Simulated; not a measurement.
# WS2: gaps at several levels of theory

How do gap and band edges of WS2 move from rung to rung, and at what price?

Method: DFT PBE+D3(BJ), scalar-relativistic, plane waves, PAW.

That is the level of the relaxation; later steps name their own.

**Measured values to compare with.**

From “Random anion distribution in MSxSe2−x (M = Mo, W) crystals and nanosheets”, 2018, pmc:9078701, for a bulk crystal of WS2: lattice constant a 3.1532 ± 0.0004 Å; lattice constant c 12.323 ± 0.005 Å.

The results are compared with them further down.

### 1 The structure to begin with

Symmetry: P6_3/mmc, No. 194, hexagonal system. Conventional cell: a = 3.177 Å, b = 3.177 Å, c = 12.524 Å, α = 90.00°, β = 90.00°, γ = 120.00°. W (site symmetry -6m2) is surrounded by 6 S at 2.44 Å. S (site symmetry 3m) is surrounded by 3 W at 2.44 Å.

As a file:

```cif
data_structure
_symmetry_space_group_name_H-M 'P6_3/mmc'
_symmetry_Int_Tables_number 194
_cell_length_a 3.1769
_cell_length_b 3.1769
_cell_length_c 12.5242
_cell_angle_alpha 90.000
_cell_angle_beta 90.000
_cell_angle_gamma 120.000
_cell_volume 109.47
loop_
_atom_site_label
_atom_site_type_symbol
_atom_site_symmetry_multiplicity
_atom_site_Wyckoff_symbol
_atom_site_fract_x
_atom_site_fract_y
_atom_site_fract_z
_atom_site_occupancy
W1 W 2 c 0.33333 0.66667 0.25000 1
S1 S 4 f 0.33333 0.66667 0.62100 1
```

### 2 Probe: one point at the start

input.yaml reads:

```yaml
crystal:
  lattice:
    - [3.17692326, 0.0, 0.0]
    - [-1.58846163, 2.75129625, 0.0]
    - [0.0, 0.0, 12.52422332]
  atoms:
    - { symbol: W, position: [0.33333333, 0.66666667, 0.25] }
    - { symbol: W, position: [0.66666667, 0.33333333, 0.75] }
    - { symbol: S, position: [0.33333333, 0.66666667, 0.621] }
    - { symbol: S, position: [0.66666667, 0.33333333, 0.121] }
    - { symbol: S, position: [0.33333333, 0.66666667, 0.879] }
    - { symbol: S, position: [0.66666667, 0.33333333, 0.379] }
basis:
  ecutwfc: 420
kpoints:
  mp_grid: { grid: [6, 6, 2] }
hamiltonian:
  xc: pbe
  dispersion: d3bj
scf:
  occupations: { method: gaussian, width: 0.1 }
output:
  forces: true
  stress: true
  eigenvalues: true
```

Launch:

```sh
$ dft run input.yaml --threads 2 --pin off --max-ram 5120MiB --backend cpu --events-out ev --progress --plain --runs-dir out
```

Standard output:

```text
Warning: RAYON_NUM_THREADS=2 ignored (pool sized by the plan → 2); use --threads N
Engine: dft, aarch64-unknown-linux-gnu
Pseudopotentials: kind: paw
Pseudopotential: W, paw, valence charge 14, recommended cutoff 420 eV (normal), W.paw
Pseudopotential: S, paw, valence charge 6, recommended cutoff 420 eV (normal), S.paw
Functional definition: PBE
  parameter kappa = 0.804
  parameter beta = 0.06672455060314922
  exchange = pbe_x(kappa = kappa, mu = beta*pi^2/3)
  correlation = pbe_c(beta = beta)
Crystal: 6 atoms, lattice volume = 109.470 Å³
Basis set: ecut = 420 eV, 2129 PW (Γ), exchange–correlation on 48×48×180 points (8 copies of the dense FFT grid, shifted against one another)
Bands: 32, of which v1, the nominal top of the filled ones, is band 26 counted from 1 (25 counted from 0)
Symmetry: 24 space group operations
Space group: P63/mmc (ITA 194), of the structure as read, at distance tolerance 4.8e-5 Å
k-points: 14 of 72
Non-local potential: W, projectors of the file, l = 0: 3, l = 1: 2, l = 2: 2, l = 3: 1
Non-local potential: S, projectors of the file, l = 0: 2, l = 1: 2, l = 2: 2
PAW form: soft (Blöchl's): semilocal exchange-correlation on the pseudo side does not see the compensation charge
PAW one-centre angular grid: W, 590 points (default); XC on 64 Gauss nodes
PAW one-centre angular grid: S, 110 points (default); XC on 64 Gauss nodes
Initial density: superposition of atomic densities (neutral atoms: chi_scale 0, normalization atom), corrected by the library's trained network
Initial wavefunctions: pseudopotential atomic-orbital guess
Functional: x = pbe(κ = 0.804, μ = 0.2195149727645171), c = pbe(β = 0.06672455060314922)
SCF iter   1: F=—  HF=-24385.196953 eV  |F-HF|=—  |Δ(HF+E_count)|=         —  Δρ=5.06e-3  dr2=1.40e-2  ethr=1.77e-3  ⟨swp⟩=5.6  Hψ=1940  notcnv=0
preconditioner: auto → Resta (q_TF=auto, 2.410 Å⁻¹)  ε∞=7.8  [insulator: Δε(μ)=1.007 eV  Ē_g=8.196 eV  σ=0.100 eV  W_gap=1.00  n_scr=26 (ndim 8)  ℏωp=21.3 eV  f_vac=0.016  D(μ)=0.00/eV (n_scr^D=0)  ε∞_Penn≈7.8]
SCF iter   2: F=—  HF=-24385.202824 eV  |F-HF|=—  |Δ(HF+E_count)|=   5.87e-3  Δρ=2.77e-3  dr2=2.35e-3  ethr=2.69e-5  ⟨swp⟩=2.2  Hψ=739  notcnv=0  defer=2
SCF iter   3: F=—  HF=-24385.206670 eV  |F-HF|=—  |Δ(HF+E_count)|=   3.85e-3  Δρ=1.12e-3  dr2=4.84e-4  ethr=4.51e-6  ⟨swp⟩=2.4  Hψ=649  notcnv=0  defer=2
SCF iter   4: F=—  HF=-24385.207431 eV  |F-HF|=—  |Δ(HF+E_count)|=   7.61e-4  Δρ=7.27e-5  dr2=7.34e-6  ethr=9.31e-7  ⟨swp⟩=2.0  Hψ=657  notcnv=0  defer=2
SCF iter   5: F=—  HF=-24385.207557 eV  |F-HF|=—  |Δ(HF+E_count)|=   1.26e-4  Δρ=1.45e-5  dr2=2.28e-7  ethr=1.41e-8  ⟨swp⟩=2.1  Hψ=640  notcnv=0  defer=2
SCF iter   6: F=-24385.207557 eV  HF=-24385.207557 eV  |F-HF|=1.63e-8  |Δ(HF+E_count)|=   8.07e-8  Δρ=4.76e-6  dr2=2.70e-8  ethr=1.92e-10  ⟨swp⟩=9.0  Hψ=2098  notcnv=0
SCF 1 converged in 6 iterations: F = -24385.207557 eV  dr2 = 2.70e-8
SCF converged after 6 iterations
Free energy (F): -24385.207557 eV
Harris-Foulkes:  -24385.207557 eV  (|F-HF|=1.63e-8)
Internal energy: -24385.207557 eV  (E = F + TS)
E sigma→0 (E₀):  -24385.207557 eV
Fermi energy:    11.613820 eV
--- Per-component energies (eV) ---
  E_band       = -392.146235
  E_kinetic    = 1326.859759
  E_local      = -3502.584918  (includes V_loc(G=0)·N_el)
  E_nonlocal   = 114.453690
  E_hartree    = 1383.250545
  E_xc         = -922.401552
  E_vxc        = -827.578142  (∫ρ·V_xc dr)
  E_paw        = -19525.851703  (= ΣΔE_a)
  E_vpaw       = -269.799253  (= ΣTr[D̂ρ^β])
  E_aug_tail   = -0.000112  (compensation charges beyond the density's cutoff)
  E_ewald      = -3256.444903
  E_disp       = -2.488363  (pairwise vdW)
  E_smearing   = -0.000000  (= −TS)
  E_closure    = 0.000000  (closes the sum)
  Σ components = -24385.207557   (vs F -24385.207557, Δ=0.00e0)
--- Forces (eV/Å), atoms counted from 1 ---
  atom   1  W      0.00000000     0.00000000     0.00000000
  atom   2  W      0.00000000    -0.00000000     0.00000000
  atom   3  S     -0.00000000     0.00000000     0.85847373
  atom   4  S      0.00000000    -0.00000000     0.85847373
  atom   5  S      0.00000000     0.00000000    -0.85847373
  atom   6  S     -0.00000000    -0.00000000    -0.85847373
  max |Σ_I F_I| component: 3.33e-16 eV/Å
--- Stress (GPa, compression-positive) ---
       -4.987991       0.000000       0.000000
        0.000000      -4.987991       0.000000
        0.000000       0.000000      -9.213995
  P = ⅓ Tr σ = -6.3967 GPa (-63.967 kbar)
--- Band table (eV; the first three rows and the last of 14) ---
  k-point 0: bands = ["-63.3429", "-63.3429", "-27.6090", "-27.6089", "-27.4368", "-27.4368", "-27.4368", "-27.4368", "-4.0948", "-3.8586", "-2.7314", "-2.3099", "3.8274", "4.8503", "7.4166", "8.0535", "8.0535", "8.0685", "8.0685", "9.2043", "9.2043", "9.2582", "9.2582", "9.6706", "9.9801", "11.1155", "13.4500", "13.4500", "13.5041", "13.5042", "13.5214", "13.5214"]
  k-point 1: bands = ["-63.3429", "-63.3429", "-27.6089", "-27.6089", "-27.4368", "-27.4368", "-27.4368", "-27.4368", "-3.9913", "-3.9913", "-2.5092", "-2.5092", "4.2654", "4.2654", "8.0609", "8.0609", "8.0609", "8.0609", "8.3470", "8.3470", "9.2312", "9.2312", "9.2312", "9.2312", "10.8212", "10.8212", "13.4797", "13.4797", "13.4797", "13.4797", "13.5697", "13.5697"]
  k-point 2: bands = ["-63.3387", "-63.3387", "-27.5940", "-27.5940", "-27.5208", "-27.5207", "-27.4565", "-27.4565", "-3.6588", "-3.4256", "-2.5268", "-2.1525", "4.3564", "5.3664", "6.9280", "7.0023", "7.0631", "7.9363", "8.4492", "8.4898", "8.5953", "8.6640", "8.9984", "9.7282", "9.9745", "10.3728", "12.6799", "13.1342", "13.3107", "13.3442", "13.3545", "13.6508"]
  k-point 13: bands = ["-63.3239", "-63.3239", "-27.6812", "-27.6812", "-27.6524", "-27.6524", "-27.5414", "-27.5414", "-1.5452", "-1.5452", "-1.4993", "-1.4993", "5.0322", "5.0322", "5.3565", "5.3565", "6.2589", "6.2589", "6.6291", "6.6291", "7.5487", "7.5487", "8.1352", "8.1352", "10.6576", "10.6576", "12.6287", "12.6287", "13.6868", "13.6868", "14.4667", "14.4667"]
```

Wall time 1.3 s (2 threads of Arm Neoverse V2, shared host); peak memory 0.38 GiB.

From the probe: pressure -6.4 GPa, largest force 0.86 eV/Å, gap on this mesh 1.01 eV. Stress or forces are large, so a loose relaxation on a coarse mesh comes first.

[end of part 1 of 4]
